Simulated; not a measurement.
# C3H5Si radical: reading failed and doubtful runs

3 inputs were typed for C3H5Si radical. Each is run as it stands; the log then has to tell whether the result can be used.

Method: the settings change from run to run; program: unnamed code, Gaussian basis.

## (1) The relaxed structure

An earlier PBE0-D4 in a triple-zeta def2 set relaxation fixed the geometry.

9 atoms, charge 0, spin multiplicity 2.

Atoms are counted from 1 here; the program's logs count them from 0.

Bond lengths: C1–C2 1.213 Å, C2–Si3 1.834 Å, Si3–C4 1.863 Å, Si3–H5 1.485 Å, Si3–H6 1.485 Å, C4–H7 1.093 Å, C4–H8 1.092 Å, C4–H9 1.092 Å. Angles: C1–C2–Si3 178.4°, C2–Si3–C4 109.9°, C2–Si3–H5 107.5°, C2–Si3–H6 107.5°, C4–Si3–H5 111.4°, C4–Si3–H6 111.4°, H5–Si3–H6 109.0°, Si3–C4–H7 110.2°, Si3–C4–H8 110.7°, Si3–C4–H9 110.7°, H7–C4–H8 108.4°, H7–C4–H9 108.4°, H8–C4–H9 108.4°.

## (2) Input 1

in.yaml reads:

```yaml
crystal:
  periodic: [false, false, false]
  atoms:
    - {symbol: C, position_ang: [2.756546, -1.240332, -0.105396]}
    - {symbol: C, position_ang: [1.806426, -0.490478, -0.179919]}
    - {symbol: Si, position_ang: [0.339736, 0.606666, -0.275382]}
    - {symbol: C, position_ang: [-1.172337, -0.299819, 0.326431]}
    - {symbol: H, position_ang: [0.189986, 1.029037, -1.691016]}
    - {symbol: H, position_ang: [0.621777, 1.802411, 0.558602]}
    - {symbol: H, position_ang: [-2.049660, 0.349273, 0.270370]}
    - {symbol: H, position_ang: [-1.359500, -1.185482, -0.283880]}
    - {symbol: H, position_ang: [2.806546, -1.190332, -0.055396]}
basis:
  gaussian: {orbitals: def2-TZVP}
total_charge: 1
hamiltonian: {xc: {name: CAM-B3LYP}, dispersion: d4}
scf: {lower_state_search: light}
output: {forces: true}
```

Run with:

```console
$ dft run in.yaml --threads 4 --pin off --events-out ev --progress --plain --max-ram 10444MiB
```

Log:

```text
Functional definition: CAM-B3LYP
  name "CAM-B3LYP"
  cite "Yanai, Tew & Handy, Chem. Phys. Lett. 393, 51 (2004) doi:10.1016/j.cplett.2004.06.011"
  cite "Iikura, Tsuneda, Yanai & Hirao, J. Chem. Phys. 115, 3540 (2001) doi:10.1063/1.1383587"
  cite "Becke, Phys. Rev. A 38, 3098 (1988) doi:10.1103/PhysRevA.38.3098"
  cite "Lee, Yang & Parr, Phys. Rev. B 37, 785 (1988) doi:10.1103/PhysRevB.37.785"
  cite "Vosko, Wilk & Nusair, Can. J. Phys. 58, 1200 (1980) doi:10.1139/p80-159"
  parameter alpha = 0.19
  parameter beta = 0.46
  parameter omega = 0.33/bohr
  parameter ac = 0.81
  # Exact exchange under (alpha + beta erf(omega r))/r, Becke's under what is left of 1/r.
  exchange = (1 - alpha - beta)*b88_x + beta*b88_x_sr(omega) + alpha*exact_x + beta*exact_x_lr(omega)
  correlation = (1 - ac)*vwn5_c + ac*lyp_c
1021 factors; their error is unknown
284 factors; integrals over basis functions are off by at most 1.8e-5 eV
mean field evaluation 1: about -10351.4418 eV, gradient 1.6e2 eV
mean field evaluation 2: about -10229.8038 eV, gradient 1.8e2 eV
mean field evaluation 4: about -10384.5641 eV, gradient 6.5e1 eV
mean field evaluation 8: about -10394.4824 eV, gradient 1.0e0 eV
mean field evaluation 16: about -10394.3148 eV, gradient 8.8e-3 eV
mean field -10394.31482454 eV, -381.9840242821 hartree, gradient 3.7e-5 eV, S^2 0.000000; 0 other end points of the search recorded, 0 dependent functions left out
the calculation of the forces begins
reference -10394.31495761 eV, -381.9840291723 hartree; 18, 18 occupied and 142, 142 virtual orbitals, 1021 factors
Total energy: -10394.43520367 eV, -381.9884481337 hartree
Atom 0 at     2.756546    -1.240332    -0.105396 Å, force -5935.351412 -5917.463654 -5927.195993 eV/Å
Atom 1 at     1.806426    -0.490478    -0.179919 Å, force     5.051062    -4.750729     0.105637 eV/Å
Atom 2 at     0.339736     0.606666    -0.275382 Å, force     3.071440     0.856989     1.895667 eV/Å
Atom 3 at    -1.172337    -0.299819     0.326431 Å, force    -0.666985     1.300493    -4.497291 eV/Å
Atom 4 at     0.189986     1.029037    -1.691016 Å, force    -1.029957    -0.400898    -0.171766 eV/Å
Atom 5 at     0.621777     1.802411     0.558602 Å, force    -0.246097    -0.247498    -0.137103 eV/Å
Atom 6 at    -2.049660     0.349273     0.270370 Å, force    -0.536853    -0.272919     1.570565 eV/Å
Atom 7 at    -1.359500    -1.185482    -0.283880 Å, force    -0.199459    -1.230695     1.435808 eV/Å
Atom 8 at     2.806546    -1.190332    -0.055396 Å, force  5929.908260  5922.208911  5926.994477 eV/Å
Dipole moment:    -1.911744     0.478106     0.020712 e Å
```

Wall time 1.8 s (4 threads of AMD EPYC 7B13, shared host); peak memory 0.37 GiB.

**Diagnosis.** The run converged, but a converged run isn't a right one. One atom was put on top of another. The shortest distance is 0.09 Å (C1–H9), against 1.09 Å in the relaxed molecule. It also asks for charge 1 and multiplicity 1, another species or state than the molecule above. Its energy is no property of the relaxed molecule. Cure: restore the atom's position, and set charge and spin to those of the species named.

## (3) Input 2

in.yaml reads:

```yaml
crystal:
  periodic: [false, false, false]
  atoms:
    - {symbol: C, position_ang: [3.087332, -1.389172, -0.118044]}
    - {symbol: C, position_ang: [2.023197, -0.549335, -0.201509]}
    - {symbol: Si, position_ang: [0.380504, 0.679466, -0.308427]}
    - {symbol: C, position_ang: [-1.313017, -0.335797, 0.365603]}
    - {symbol: H, position_ang: [0.212784, 1.152521, -1.893938]}
    - {symbol: H, position_ang: [0.696391, 2.018700, 0.625635]}
    - {symbol: H, position_ang: [-2.295619, 0.391185, 0.302814]}
    - {symbol: H, position_ang: [-1.522640, -1.327739, -0.317946]}
    - {symbol: H, position_ang: [-1.169811, -0.691572, 1.526660]}
basis:
  gaussian: {orbitals: "6-31++G**"}
magnetization: {spin_polarized: true, initial_magnetization: 7}
hamiltonian: {xc: {name: wB97M-V}}
output: {forces: true}
```

Same command.

Log:

```text
Functional definition: wB97M-V
  name "wB97M-V"
  cite "Mardirossian & Head-Gordon, J. Chem. Phys. 144, 214110 (2016) doi:10.1063/1.4952647"
  cite "Becke, J. Chem. Phys. 107, 8554 (1997) doi:10.1063/1.475007"
  cite "Vydrov & Van Voorhis, J. Chem. Phys. 133, 244103 (2010) doi:10.1063/1.3521275"
  # Of w^i u^j: cxij and so on, Table III.
  parameter omega = 0.3/bohr
  parameter cx = 0.15
  parameter cx01 = 1.007
  parameter cx10 = 0.259
  parameter css00 = 0.443
  parameter css04 = -1.437
  parameter css10 = -4.535
  parameter css20 = -3.390
  parameter css43 = 4.278
  parameter cos00 = 1.000
  parameter cos10 = 1.358
  parameter cos20 = 2.924
  parameter cos21 = -8.812
  parameter cos60 = -1.390
  parameter cos61 = 9.142
  parameter b = 6.0
  parameter c = 0.01
  gx(w, u) = 1 - cx + cx01*u + cx10*w
  gss(w, u) = css00 + css04*u^4 + css10*w + css20*w^2 + css43*w^4*u^3
  gos(w, u) = cos00 + cos10*w + (cos20 + cos21*u)*w^2 + (cos60 + cos61*u)*w^6
  exchange = spin_sum(e_x_unif_sr(omega)*gx(b97_w, b97_u_x)) + cx*exact_x_sr(omega) + exact_x_lr(omega)
  correlation = spin_sum(e_c_pw_mod_same_spin*gss(b97_w, b97_u_same))
      + integral(e_c_pw_mod_opposite_spin*gos(b97_w_opposite, b97_u_opposite)) + vv10(b, c)
983 factors; integrals over basis functions are off by at most 1.3e-3 eV
291 factors; integrals over basis functions are off by at most 3.3e-5 eV
mean field evaluation 1: about -11040.3402 eV, gradient 2.8e1 eV
mean field evaluation 2: about -11041.3839 eV, gradient 2.6e1 eV
mean field evaluation 4: about -11045.9211 eV, gradient 1.9e0 eV
mean field evaluation 8: about -11046.2733 eV, gradient 4.0e-1 eV
mean field evaluation 16: about -11046.2945 eV, gradient 3.8e-2 eV
mean field evaluation 32: about -11046.3571 eV, gradient 1.5e-1 eV
mean field evaluation 64: about -11046.2750 eV, gradient 1.7e0 eV
mean field evaluation 96: about -11046.3063 eV, gradient 1.5e0 eV
mean field -11046.39380288 eV, -405.9474847411 hartree, gradient 3.0e-6 eV, S^2 15.767002; 12 other end points of the search recorded, 0 dependent functions left out
the calculation of the forces begins
reference -11046.39386875 eV, -405.9474871618 hartree; 22, 15 occupied and 88, 95 virtual orbitals, 983 factors
Total energy: -11046.39386875 eV, -405.9474871618 hartree
Atom 0 at     3.087332    -1.389172    -0.118044 Å, force     8.032587    -5.919313     0.485143 eV/Å
Atom 1 at     2.023197    -0.549335    -0.201509 Å, force    -9.871306     7.113870    -0.542397 eV/Å
Atom 2 at     0.380504     0.679466    -0.308427 Å, force     5.614823     0.935439    -1.401826 eV/Å
Atom 3 at    -1.313017    -0.335797     0.365603 Å, force    -7.376820    -3.926998     2.765860 eV/Å
Atom 4 at     0.212784     1.152521    -1.893938 Å, force    -0.107905    -0.121415     0.382165 eV/Å
Atom 5 at     0.696391     2.018700     0.625635 Å, force    -0.213098    -0.308388    -0.170124 eV/Å
Atom 6 at    -2.295619     0.391185     0.302814 Å, force     2.630455    -1.406277    -0.017905 eV/Å
Atom 7 at    -1.522640    -1.327739    -0.317946 Å, force     1.015347     2.482720     1.181695 eV/Å
Atom 8 at    -1.169811    -0.691572     1.526660 Å, force     0.275919     1.150363    -2.682612 eV/Å
Dipole moment:    -0.628146    -0.345705     0.239190 e Å
```

Run time: 23 s. Hardware: 4 threads of AMD EPYC 7B13, shared host; peak memory 0.5 GiB.

What is wrong: The run converged, but a converged run isn't a right one. The spin is set far too high for this molecule. Its coordinates are also moved off the relaxed structure (shortest distance 1.22 Å, against 1.09 Å), and have to be restored too. It asks for 7 unpaired electrons; the ground state has 1. Its energy belongs to an excited spin state, not the ground state. Fix: set initial_magnetization back to that of the ground state.

## (4) Input 3

in.yaml reads:

```yaml
crystal:
  periodic: [false, false, false]
  atoms:
    - {symbol: C, position_ang: [2.756546, -1.240332, -0.105396]}
    - {symbol: C, position_ang: [1.806426, -0.490478, -0.179919]}
    - {symbol: Si, position_ang: [0.339736, 0.606666, -0.275382]}
    - {symbol: C, position_ang: [-1.172337, -0.299819, 0.326431]}
    - {symbol: H, position_ang: [0.189986, 1.029037, -1.691016]}
    - {symbol: H, position_ang: [0.621777, 1.802411, 0.558602]}
    - {symbol: H, position_ang: [-2.049660, 0.349273, 0.270370]}
    - {symbol: H, position_ang: [-1.359500, -1.185482, -0.283880]}
    - {symbol: H, position_ang: [-1.044474, -0.617475, 1.363089]}
basis:
  gaussian: {orbitals: cc-pVDZ}
magnetization: {spin_polarized: true, initial_magnetization: 1}
hamiltonian: {xc: {name: HF}}
correlation: {method: mp2, frozen_orbitals: {C: 0}}
scf: {lower_state_search: off}
output: {forces: true}
```

Same command.

Log:

```text
Functional definition: HF
  name "HF"
  cite "Fock, Z. Phys. 61, 126 (1930) doi:10.1007/BF01340294"
  parent pbe
  exchange = exact_x
  correlation = 0
these checks for a lower state are left out or cut short: starts, cluster_reference, orbital_swaps, neighbouring_geometries, increment
Error: "frozen_orbitals" has no count for Si
```

Run time: 0.05 s. Hardware: 4 threads of AMD EPYC 7B13, shared host.

**Diagnosis.** Refused before any calculation. Frozen orbitals are typed for one element alone, and the program wants a count for each. To mend it, leave frozen_orbitals out, or give every element a count that its core really has.

## (5) Summary

| input | level | ended | cause | time |
| --- | --- | --- | --- | --- |
| 1 | CAM-B3LYP/def2-TZVP | converged | one atom was put on top of another | 1.8 s |
| 2 | wB97M-V/6-31++G** | converged | the spin is set far too high for this molecule | 23 s |
| 3 | MP2/cc-pVDZ | refused | frozen orbitals are typed for one element alone, and the program wants a count for each | 0.05 s |

2 converged, 1 refused. A refusal costs next to no computing time. The dangerous case is the input that converges on a wrong geometry, charge, spin, basis or grid: often only a look at the input shows it.
